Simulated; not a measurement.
# HfSb2: a relaxation, part 2 of 2

Aim: relax the cell and atoms of HfSb2.

DFT PBEsol, scalar-relativistic, plane waves, PAW.

**3. Relaxing cell and atoms**

input.yaml reads:

```yaml
crystal:
  lattice:
    - [4.12328303, 0.0, 0.0]
    - [0.0, 4.12328303, 0.0]
    - [0.0, 0.0, 8.5336688]
  atoms:
    - { symbol: Hf, position: [0.0, 0.5, 0.73468401] }
    - { symbol: Hf, position: [0.5, 0.0, 0.26531599] }
    - { symbol: Sb, position: [0.0, 0.5, 0.38187584] }
    - { symbol: Sb, position: [0.5, 0.0, 0.61812416] }
    - { symbol: Sb, position: [0.0, 0.0, 0.0] }
    - { symbol: Sb, position: [0.5, 0.5, 0.0] }
basis:
  ecutwfc: 420
kpoints:
  mp_grid: { grid: [10, 10, 4] }
hamiltonian:
  xc: pbesol
scf:
  occupations: { method: gaussian, width: 0.1 }
output:
  forces: true
  stress: true
  eigenvalues: true
relax:
  adjacent_minimum: "off"
  f_tol: 0.005
  max_steps: 80
  cell: { stress_tol: 0.05 }
```

On the command line:

```sh
$ dft run input.yaml --threads 2 --pin off --max-ram 5120MiB --backend cpu --events-out ev --progress --plain --runs-dir out
```

The log of the run:

```text
Warning: RAYON_NUM_THREADS=2 ignored (pool sized by the plan → 2); use --threads N
Engine: dft, x86_64-unknown-linux-gnu
Pseudopotentials: kind: paw
Pseudopotential: Hf, paw, valence charge 26, recommended cutoff 420 eV (normal), Hf.paw
Pseudopotential: Sb, paw, valence charge 15, recommended cutoff 420 eV (normal), Sb.paw
Functional definition: PBEsol
  exchange = pbesol_x
  correlation = pbesol_c
Crystal: 6 atoms, lattice volume = 145.085 Å³
Basis set: ecut = 420 eV, 2821 PW (Γ), exchange–correlation on 60×60×120 points (8 copies of the dense FFT grid, shifted against one another)
Bands: 68, of which v1, the nominal top of the filled ones, is band 56 counted from 1 (55 counted from 0)
Symmetry: 16 space group operations
Space group: P4/nmm (ITA 129), of the structure as read, at distance tolerance 5.3e-5 Å
k-points: 63 of 400
Non-local potential: Hf, projectors of the file, l = 0: 3, l = 1: 2, l = 2: 2, l = 3: 3
Non-local potential: Sb, projectors of the file, l = 0: 2, l = 1: 2, l = 2: 2, l = 3: 2
PAW form: soft (Blöchl's): semilocal exchange-correlation on the pseudo side does not see the compensation charge
PAW frozen core: Hf, regenerated for the run's functional, and the local potential with it (the file was generated under x = pbe(κ = 0.804, μ = 0.2195149727645171), c = pbe(β = 0.06672455060314922))
PAW frozen core: Sb, regenerated for the run's functional, and the local potential with it (the file was generated under x = pbe(κ = 0.804, μ = 0.2195149727645171), c = pbe(β = 0.06672455060314922))
PAW one-centre angular grid: Hf, 590 points (default); XC on 64 Gauss nodes
PAW one-centre angular grid: Sb, 590 points (default); XC on 64 Gauss nodes
Initial density: superposition of atomic densities (neutral atoms: chi_scale 0, normalization atom), corrected by the library's trained network
Initial wavefunctions: pseudopotential atomic-orbital guess
Functional: x = pbesol(κ = 0.804, μ = 0.12345679012345678), c = pbesol(β = 0.046)
SCF iter   1: F=—  HF=-56830.812842 eV  |F-HF|=—  |Δ(HF+E_count)|=         —  Δρ=3.96e-3  dr2=4.86e-2  ethr=1.77e-3  ⟨swp⟩=6.0  Hψ=15318  notcnv=0
preconditioner: auto → Kerker (q_TF=auto, 2.613 Å⁻¹)  [metal: Δε(μ)=0.026 eV  Ē_g=21.362 eV  σ=0.100 eV  W_gap=0.15  n_scr=46 (ndim 8)  ℏωp=32.0 eV  f_vac=0.000  D(μ)=2.47/eV (n_scr^D=16)]
SCF iter   2: F=—  HF=-56830.809797 eV  |F-HF|=—  |Δ(HF+E_count)|=   3.04e-3  Δρ=2.24e-3  dr2=2.29e-2  ethr=4.34e-5  ⟨swp⟩=1.8  Hψ=5300  notcnv=0
SCF iter   3: F=—  HF=-56830.808093 eV  |F-HF|=—  |Δ(HF+E_count)|=   1.70e-3  Δρ=6.93e-4  dr2=4.06e-3  ethr=2.05e-5  ⟨swp⟩=2.2  Hψ=5730  notcnv=0
SCF iter   4: F=—  HF=-56830.807105 eV  |F-HF|=—  |Δ(HF+E_count)|=   9.88e-4  Δρ=4.33e-4  dr2=1.31e-3  ethr=3.62e-6  ⟨swp⟩=2.1  Hψ=7379  notcnv=0
SCF iter   5: F=—  HF=-56830.806865 eV  |F-HF|=—  |Δ(HF+E_count)|=   2.40e-4  Δρ=2.00e-4  dr2=3.92e-5  ethr=1.17e-6  ⟨swp⟩=2.0  Hψ=5246  notcnv=0
SCF iter   6: F=—  HF=-56830.806868 eV  |F-HF|=—  |Δ(HF+E_count)|=   2.99e-6  Δρ=6.21e-5  dr2=1.80e-5  ethr=3.50e-8  ⟨swp⟩=2.8  Hψ=7293  notcnv=0
SCF iter   7: F=—  HF=-56830.806864 eV  |F-HF|=—  |Δ(HF+E_count)|=   3.90e-6  Δρ=2.19e-5  dr2=1.39e-6  ethr=1.60e-8  ⟨swp⟩=2.7  Hψ=6494  notcnv=0
SCF iter   8: F=-56830.806864 eV  HF=-56830.806864 eV  |F-HF|=4.47e-8  |Δ(HF+E_count)|=   1.54e-7  Δρ=5.74e-6  dr2=7.28e-8  ethr=8.93e-11  ⟨swp⟩=8.3  Hψ=20319  notcnv=0
SCF 1 converged in 8 iterations: F = -56830.806864 eV  dr2 = 7.28e-8
relax step   1: F+E_penalty+E_count = -56830.80686391 eV  Δ(F+E_penalty+E_count) = +0.000e0 eV  max|allowed force component| = 4.013e-2 eV/Å  Δτ_max = 0.0000 Å  P = -2.476 GPa  Ω = 145.085 Å³  (8 SCF iters, dr2 threshold 1.00e-7 eV, accepted)
Crystal: 6 atoms, lattice volume = 136.035 Å³
Basis set: ecut = 420 eV, 2699 PW (Γ), exchange–correlation on 60×60×120 points (8 copies of the dense FFT grid, shifted against one another)
Initial density: handed on by an earlier stage of this run
Initial wavefunctions: those handed on with the density
iter 1 solved again at ethr=1.78e-4 eV; its pass at ethr=3.10e-3 eV (dr2=2.00e-1 eV) is discarded
SCF iter   1: F=—  HF=-56830.831036 eV  |F-HF|=—  |Δ(HF+E_count)|=         —  Δρ=6.99e-3  dr2=2.01e-1  ethr=1.78e-4  ⟨swp⟩=1.0  Hψ=18965  notcnv=0
preconditioner: auto → Kerker (q_TF=auto, 2.641 Å⁻¹)  [metal: Δε(μ)=0.032 eV  Ē_g=21.551 eV  σ=0.100 eV  W_gap=0.18  n_scr=38 (ndim 8)  ℏωp=33.1 eV  f_vac=0.000  D(μ)=2.29/eV (n_scr^D=16)]
SCF iter   2: F=—  HF=-56830.794914 eV  |F-HF|=—  |Δ(HF+E_count)|=   3.61e-2  Δρ=3.47e-3  dr2=5.12e-2  ethr=1.78e-4  ⟨swp⟩=1.9  Hψ=4494  notcnv=0
SCF iter   3: F=—  HF=-56830.785743 eV  |F-HF|=—  |Δ(HF+E_count)|=   9.17e-3  Δρ=1.21e-3  dr2=4.85e-3  ethr=4.57e-5  ⟨swp⟩=2.0  Hψ=6016  notcnv=0
SCF iter   4: F=—  HF=-56830.781802 eV  |F-HF|=—  |Δ(HF+E_count)|=   3.94e-3  Δρ=5.94e-4  dr2=1.61e-3  ethr=4.33e-6  ⟨swp⟩=2.0  Hψ=7812  notcnv=0
SCF iter   5: F=—  HF=-56830.781678 eV  |F-HF|=—  |Δ(HF+E_count)|=   1.24e-4  Δρ=2.45e-4  dr2=1.80e-4  ethr=1.43e-6  ⟨swp⟩=2.1  Hψ=7686  notcnv=0
SCF iter   6: F=—  HF=-56830.781624 eV  |F-HF|=—  |Δ(HF+E_count)|=   5.35e-5  Δρ=6.76e-5  dr2=1.13e-5  ethr=1.60e-7  ⟨swp⟩=2.0  Hψ=7808  notcnv=0
SCF iter   7: F=—  HF=-56830.781625 eV  |F-HF|=—  |Δ(HF+E_count)|=   1.43e-6  Δρ=2.42e-5  dr2=3.05e-6  ethr=1.01e-8  ⟨swp⟩=2.0  Hψ=7662  notcnv=0
SCF iter   8: F=-56830.781624 eV  HF=-56830.781625 eV  |F-HF|=1.38e-7  |Δ(HF+E_count)|=   9.57e-7  Δρ=8.94e-6  dr2=1.75e-7  ethr=5.36e-10  ⟨swp⟩=4.0  Hψ=18424  notcnv=0
SCF 2 converged in 8 iterations: F = -56830.781624 eV  dr2 = 1.75e-7
relax step   2: F+E_penalty+E_count = -56830.78162438 eV  Δ(F+E_penalty+E_count) = +2.524e-2 eV  max|allowed force component| = 5.685e-2 eV/Å  Δτ_max = 0.0093 Å  P = +3.827 GPa  Ω = 136.035 Å³  energy of the carried Pulay correction = +2.445e-3 eV  (8 SCF iters, dr2 threshold 6.00e-7 eV, rejected (line search))
Crystal: 6 atoms, lattice volume = 141.386 Å³
Basis set: ecut = 420 eV, 2765 PW (Γ), exchange–correlation on 60×60×120 points (8 copies of the dense FFT grid, shifted against one another)
iter 1 solved again at ethr=7.21e-5 eV; its pass at ethr=3.10e-3 eV (dr2=8.08e-2 eV) is discarded
SCF iter   1: F=—  HF=-56830.859079 eV  |F-HF|=—  |Δ(HF+E_count)|=         —  Δρ=4.26e-3  dr2=8.20e-2  ethr=7.21e-5  ⟨swp⟩=1.1  Hψ=18919  notcnv=0
preconditioner: auto → Kerker (q_TF=auto, 2.624 Å⁻¹)  [metal: Δε(μ)=0.014 eV  Ē_g=21.504 eV  σ=0.100 eV  W_gap=0.08  n_scr=38 (ndim 8)  ℏωp=32.5 eV  f_vac=0.000  D(μ)=2.67/eV (n_scr^D=16)]
SCF iter   2: F=—  HF=-56830.844679 eV  |F-HF|=—  |Δ(HF+E_count)|=   1.44e-2  Δρ=2.15e-3  dr2=2.19e-2  ethr=7.21e-5  ⟨swp⟩=1.8  Hψ=4441  notcnv=0
SCF iter   3: F=—  HF=-56830.840420 eV  |F-HF|=—  |Δ(HF+E_count)|=   4.26e-3  Δρ=6.07e-4  dr2=1.47e-3  ethr=1.95e-5  ⟨swp⟩=2.0  Hψ=6021  notcnv=0
SCF iter   4: F=—  HF=-56830.839474 eV  |F-HF|=—  |Δ(HF+E_count)|=   9.47e-4  Δρ=3.71e-4  dr2=6.25e-4  ethr=1.32e-6  ⟨swp⟩=2.0  Hψ=7808  notcnv=0
SCF iter   5: F=—  HF=-56830.839416 eV  |F-HF|=—  |Δ(HF+E_count)|=   5.79e-5  Δρ=1.07e-4  dr2=6.66e-5  ethr=5.58e-7  ⟨swp⟩=2.1  Hψ=7654  notcnv=0
SCF iter   6: F=—  HF=-56830.839399 eV  |F-HF|=—  |Δ(HF+E_count)|=   1.64e-5  Δρ=3.89e-5  dr2=6.47e-6  ethr=5.95e-8  ⟨swp⟩=2.0  Hψ=5868  notcnv=0
SCF iter   7: F=—  HF=-56830.839403 eV  |F-HF|=—  |Δ(HF+E_count)|=   3.19e-6  Δρ=1.33e-5  dr2=6.45e-7  ethr=5.78e-9  ⟨swp⟩=2.0  Hψ=7775  notcnv=0
SCF iter   8: F=—  HF=-56830.839403 eV  |F-HF|=—  |Δ(HF+E_count)|=   5.97e-8  Δρ=4.48e-6  dr2=6.85e-8  ethr=5.76e-10  ⟨swp⟩=2.0  Hψ=7794  notcnv=0
SCF iter   9: F=—  HF=-56830.839403 eV  |F-HF|=—  |Δ(HF+E_count)|=   1.01e-8  Δρ=1.82e-6  dr2=1.09e-8  ethr=6.12e-11  ⟨swp⟩=2.0  Hψ=7799  notcnv=0
SCF iter  10: F=—  HF=-56830.839403 eV  |F-HF|=—  |Δ(HF+E_count)|=   2.07e-9  Δρ=6.55e-7  dr2=1.84e-9  ethr=9.72e-12  ⟨swp⟩=2.1  Hψ=7308  notcnv=0
SCF iter  11: F=—  HF=-56830.839403 eV  |F-HF|=—  |Δ(HF+E_count)|=  2.84e-10  Δρ=2.67e-7  dr2=2.01e-10  ethr=1.64e-12  ⟨swp⟩=2.0  Hψ=6669  notcnv=0
SCF iter  12: F=-56830.839403 eV  HF=-56830.839403 eV  |F-HF|=4.37e-11  |Δ(HF+E_count)|=    0.00e0  Δρ=8.99e-8  dr2=1.96e-11  ethr=1.00e-12  ⟨swp⟩=5.0  Hψ=14592  notcnv=0
the search or the solves at the SCF's close seem to have found levels that the self-consistency loop had missed (the run counts 1). By its estimate they hold under 1e-12 electrons; where the run keeps them, the occupations were computed again with them
SCF 3 converged in 12 iterations: F = -56830.839403 eV  dr2 = 1.96e-11
relax step   3: F+E_penalty+E_count = -56830.83940257 eV  Δ(F+E_penalty+E_count) = -3.254e-2 eV  max|allowed force component| = 1.183e-2 eV/Å  Δτ_max = 0.0099 Å  P = -0.171 GPa  Ω = 141.386 Å³  energy of the carried Pulay correction = +9.804e-4 eV  (12 SCF iters, accepted)
[... 11 lines left out ...]
relax step   4: F+E_penalty+E_count = -56830.83964118 eV  Δ(F+E_penalty+E_count) = -2.386e-4 eV  max|allowed force component| = 8.723e-3 eV/Å  Δτ_max = 0.0033 Å  P = +0.025 GPa  Ω = 141.106 Å³  energy of the carried Pulay correction = +1.056e-3 eV  (6 SCF iters, dr2 threshold 2.01e-7 eV, accepted)
[... 10 lines left out ...]
relax step   5: F+E_penalty+E_count = -56830.83967695 eV  Δ(F+E_penalty+E_count) = -3.577e-5 eV  max|allowed force component| = 6.135e-4 eV/Å  Δτ_max = 0.0018 Å  P = +0.003 GPa  Ω = 141.134 Å³  energy of the carried Pulay correction = +1.048e-3 eV  (6 SCF iters, dr2 threshold 1.89e-8 eV, accepted)
Initial wavefunctions: pseudopotential atomic-orbital guess (no wavefunctions were taken with the density)
iter 1 solved again at ethr=1.46e-7 eV; its pass at ethr=3.10e-3 eV (dr2=1.64e-4 eV) is discarded
SCF iter   1: F=—  HF=-56830.838590 eV  |F-HF|=—  |Δ(HF+E_count)|=         —  Δρ=2.97e-5  dr2=1.61e-7  ethr=1.46e-7  ⟨swp⟩=3.4  Hψ=25402  notcnv=0
SCF iter   2: F=—  HF=-56830.838592 eV  |F-HF|=—  |Δ(HF+E_count)|=   2.13e-6  Δρ=1.85e-5  dr2=1.98e-7  ethr=1.44e-10  ⟨swp⟩=2.7  Hψ=8064  notcnv=0
SCF iter   3: F=—  HF=-56830.838592 eV  |F-HF|=—  |Δ(HF+E_count)|=  2.33e-10  Δρ=1.05e-5  dr2=4.05e-8  ethr=1.44e-10  ⟨swp⟩=2.0  Hψ=7647  notcnv=0
SCF iter   4: F=—  HF=-56830.838592 eV  |F-HF|=—  |Δ(HF+E_count)|=   2.08e-8  Δρ=2.03e-6  dr2=2.51e-9  ethr=3.62e-11  ⟨swp⟩=2.0  Hψ=6024  notcnv=0
SCF iter   5: F=—  HF=-56830.838592 eV  |F-HF|=—  |Δ(HF+E_count)|=   1.08e-9  Δρ=3.98e-7  dr2=4.22e-10  ethr=2.24e-12  ⟨swp⟩=2.0  Hψ=7802  notcnv=0
SCF iter   6: F=—  HF=-56830.838592 eV  |F-HF|=—  |Δ(HF+E_count)|=  4.37e-11  Δρ=1.23e-7  dr2=7.86e-11  ethr=1.00e-12  ⟨swp⟩=2.1  Hψ=7815  notcnv=0
SCF iter   7: F=-56830.838592 eV  HF=-56830.838592 eV  |F-HF|=1.46e-11  |Δ(HF+E_count)|=    0.00e0  Δρ=5.35e-8  dr2=2.10e-11  ethr=1.00e-12  ⟨swp⟩=4.0  Hψ=12547  notcnv=0
SCF 6 converged in 7 iterations: F = -56830.838592 eV  dr2 = 2.10e-11
relax step   6: F+E_penalty+E_count = -56830.83859198 eV  Δ(F+E_penalty+E_count) = +1.085e-3 eV  max|allowed force component| = 6.002e-4 eV/Å  Δτ_max = 0.0000 Å  P = +0.006 GPa  Ω = 141.134 Å³  stress off target by 8.65e-3 GPa  SCF on the basis re-selected at this cell (its energy is not comparable with the rows above)  (7 SCF iters)
basis re-selected at this cell: Δ(F+E_penalty+E_count) = +1.085e-3 eV, ΔP = +0.003 GPa vs the last step (what re-selecting the basis moved, of the pressure what is left beyond the Pulay correction that the steps carried, after the strain that the cell walked since its last selection, with what the two solves' SCF thresholds leave and, on support functions, any second-order correction that the steps lacked; it is no measure of the basis error at this ecutwfc). This SCF's stress stands 8.65e-3 GPa from its target on what of the cell is left free (relax.cell.stress_tol is 5.00e-2 GPa) and its largest allowed force component is 6.00e-4 eV/Å (relax.f_tol is 5.00e-3 eV/Å): within both
SCF converged after 7 iterations
Free energy (F): -56830.838592 eV
Harris-Foulkes:  -56830.838592 eV  (|F-HF|=1.46e-11)
Internal energy: -56830.825851 eV  (E = F + TS)
E sigma→0 (E₀):  -56830.832221 eV
Entropy (-TS):   -0.012741 eV (-2.123 meV/atom)
Fermi energy:    15.334578 eV
--- Per-component energies (eV) ---
  E_band       = -549.242112
  E_kinetic    = 1682.520585
  E_local      = -17123.728346  (includes V_loc(G=0)·N_el)
  E_nonlocal   = -1017.370716
  E_hartree    = 7985.237905
  E_xc         = -1147.976189
  E_vxc        = -922.464946  (∫ρ·V_xc dr)
  E_paw        = -31615.232327  (= ΣΔE_a)
  E_vpaw       = 861.325502  (= ΣTr[D̂ρ^β])
  E_aug_tail   = -0.000010  (compensation charges beyond the density's cutoff)
  E_ewald      = -15598.106363
  E_core_change = 3.829611  (= ΣΔE_core)
  E_smearing   = -0.012741  (= −TS)
  E_closure    = 0.000000  (closes the sum)
  Σ components = -56830.838592   (vs F -56830.838592, Δ=0.00e0)
--- Forces (eV/Å), atoms counted from 1 ---
  atom   1  Hf     0.00000000     0.00000000    -0.00018315
  atom   2  Hf     0.00000000     0.00000000     0.00018315
  atom   3  Sb     0.00000000     0.00000000     0.00060023
  atom   4  Sb     0.00000000     0.00000000    -0.00060023
  atom   5  Sb     0.00000000     0.00000000     0.00000000
  atom   6  Sb     0.00000000     0.00000000    -0.00000000
  max |Σ_I F_I| component: 2.60e-18 eV/Å
--- Stress (GPa, compression-positive) ---
        0.008652       0.000000       0.000000
        0.000000       0.008652       0.000000
        0.000000       0.000000       0.001314
  P = ⅓ Tr σ = 0.0062 GPa (0.062 kbar)
--- Band table (eV; the first three rows and the last of 63) ---
  k-point 0: bands = ["-47.2263", "-47.2262", "-15.8890", "-15.8890", "-15.8837", "-15.8837", "-15.8817", "-15.8768", "-14.3142", "-14.1562", "-14.0062", "-13.9819", "-13.9819", "-13.9434", "-13.8869", "-13.8869", "-13.8182", "-13.8134", "-13.1073", "-13.0863", "-13.0831", "-13.0831", "-13.0798", "-13.0779", "-13.0722", "-13.0684", "-13.0541", "-13.0541", "1.9088", "2.7663", "2.7673", "2.7673", "2.7678", "2.7678", "2.7691", "2.7857", "2.7871", "2.7874", "2.7892", "2.7892", "2.7905", "2.7905", "2.7912", "4.6033", "6.1220", "9.3031", "10.5199", "10.9586", "10.9586", "11.8023", "13.3058", "13.5020", "13.5020", "15.2542", "15.3185", "15.7783", "15.7783", "15.8015", "16.6505", "16.6522", "16.6522", "16.7852", "18.6759", "18.8474", "19.2342", "19.2342", "19.4801", "19.4856"]
  k-point 1: bands = ["-47.2263", "-47.2263", "-15.8886", "-15.8886", "-15.8841", "-15.8841", "-15.8810", "-15.8775", "-14.3142", "-14.1560", "-14.0062", "-13.9819", "-13.9819", "-13.9434", "-13.8869", "-13.8869", "-13.8182", "-13.8134", "-13.1073", "-13.0863", "-13.0832", "-13.0832", "-13.0799", "-13.0779", "-13.0722", "-13.0684", "-13.0541", "-13.0541", "1.9407", "2.7665", "2.7674", "2.7674", "2.7678", "2.7678", "2.7689", "2.7860", "2.7871", "2.7874", "2.7892", "2.7892", "2.7905", "2.7905", "2.7909", "4.3846", "6.4478", "9.3053", "10.0527", "10.9580", "10.9580", "12.3508", "13.2369", "13.4681", "13.4681", "14.8725", "15.4593", "15.9077", "15.9381", "15.9381", "16.6533", "16.6533", "16.6683", "16.7657", "18.3487", "18.9413", "18.9413", "18.9497", "19.0001", "20.0550"]
  k-point 2: bands = ["-47.2263", "-47.2263", "-15.8881", "-15.8881", "-15.8846", "-15.8846", "-15.8798", "-15.8788", "-14.3142", "-14.1559", "-14.0062", "-13.9819", "-13.9819", "-13.9434", "-13.8869", "-13.8869", "-13.8182", "-13.8134", "-13.1073", "-13.0863", "-13.0832", "-13.0832", "-13.0800", "-13.0779", "-13.0722", "-13.0683", "-13.0540", "-13.0540", "1.9748", "2.7667", "2.7675", "2.7675", "2.7677", "2.7677", "2.7686", "2.7863", "2.7871", "2.7874", "2.7891", "2.7891", "2.7904", "2.7904", "2.7905", "4.2080", "6.7560", "9.3076", "9.6753", "10.9574", "10.9574", "13.0270", "13.1753", "13.4362", "13.4362", "14.0149", "15.6847", "16.1366", "16.1366", "16.6246", "16.6246", "16.7015", "16.7308", "16.7704", "17.3793", "18.5086", "18.6757", "18.6757", "19.1211", "20.0026"]
  k-point 62: bands = ["-47.2253", "-47.2253", "-15.9161", "-15.9161", "-15.9116", "-15.9116", "-15.8808", "-15.8808", "-14.1549", "-14.1549", "-14.0385", "-14.0385", "-13.9891", "-13.9891", "-13.8802", "-13.8802", "-13.8219", "-13.8219", "-13.0925", "-13.0925", "-13.0877", "-13.0877", "-13.0728", "-13.0728", "-13.0632", "-13.0632", "-13.0509", "-13.0509", "2.7670", "2.7670", "2.7673", "2.7673", "2.7744", "2.7744", "2.7811", "2.7811", "2.7832", "2.7832", "2.7892", "2.7892", "2.7924", "2.7924", "5.5181", "5.5181", "6.4868", "6.4868", "8.3973", "8.3973", "10.8858", "10.8858", "12.2267", "12.2267", "13.3741", "13.3741", "13.8236", "13.8236", "16.3458", "16.3458", "17.4667", "17.4667", "17.8225", "17.8225", "18.0600", "18.0600", "19.7474", "19.7474", "21.1182", "21.1182"]
--- Relaxed structure (5 steps of the walk, 4 accepted, 1 SCFs on fresh bases) ---
  F+E_penalty+E_count = -56830.83859198 eV   max|allowed force component| = 6.002e-4 eV/Å   (the final SCF, on the basis selected at the relaxed cell)
  cell:  # Å, volume = 141.1344 Å³
    - [4.0826852850084325, -3.0225461154916616e-34, 0.0]
    - [0.0, 4.0826852850084325, 0.0]
    - [0.0, 0.0, 8.467224410013216]
  atoms:
    - { symbol: Hf, position: [-1.5204639503938038e-37, 0.5000000000000001, 0.7352006212895362] }
    - { symbol: Hf, position: [0.5000000000000001, -1.6725103454332135e-37, 0.26479937871046383] }
    - { symbol: Sb, position: [-1.5204639503938045e-37, 0.5000000000000001, 0.3828558461283199] }
    - { symbol: Sb, position: [0.5000000000000001, 1.292394357834736e-36, 0.6171441538716803] }
    - { symbol: Sb, position: [1.125143323291415e-36, 8.362551727165922e-37, 4.6584980726931696e-20] }
    - { symbol: Sb, position: [0.5000000000000001, 0.5000000000000001, 4.6584980726931696e-20] }
```

It took 92 s on 2 threads of AMD EPYC 7B13 (Zen 3), shared host; peak memory 0.83 GiB.

Step by step:

| step | energy from step 1 (eV/cell) | largest force component (eV/Å) | pressure (GPa) | volume (Å³) |
| --- | --- | --- | --- | --- |
| 1 | 0.0000 | 0.0401 | -2.48 | 145.08 |
| 2 | 0.0252 | 0.0568 | 3.83 | 136.04 |
| 3 | -0.0325 | 0.0118 | -0.17 | 141.39 |
| 4 | -0.0328 | 0.0087 | 0.03 | 141.11 |
| 5 | -0.0328 | 0.0006 | 0.00 | 141.13 |
| 6 | -0.0317 | 0.0006 | 0.01 | 141.13 |

Step 1 is the start. Step 6 repeats the geometry before it on a plane-wave basis chosen anew for that cell, so its energy need not be comparable with the rows above. Step 2 was tried and not accepted.

|  | before | after | change |
| --- | --- | --- | --- |
| a (Å) | 4.123 | 4.083 | -1.0 % |
| b (Å) | 4.123 | 4.083 | -1.0 % |
| c (Å) | 8.534 | 8.467 | -0.8 % |
| volume (Å³/atom) | 24.18 | 23.52 | -2.7 % |
| shortest distance (Å) | 2.916 | 2.887 | -1.0 % |
| space group (0.01 Å) | P4/nmm | P4/nmm | same |

The run keeps the 16 symmetry operations of the start, so it could not have lowered the symmetry.

**4. Outcome**

What follows sums up all 2 parts. Changes of volume or cell count from the first structure of part 1.

| quantity | value |
| --- | --- |
| relaxed cell | a = 4.083 Å, b = 4.083 Å, c = 8.467 Å, α = 90.00°, β = 90.00°, γ = 90.00° |
| space group (0.01 Å) | P4/nmm (No. 129) |
| volume | 23.52 Å³/atom |
| formation energy (elements from runs with the same settings, not shown) | -0.41 eV/atom |
| gap on the mesh | none (metal) |

The cell shrank by 2.7 % in volume on relaxing. Spin-orbit coupling is left out for Hf, Sb.
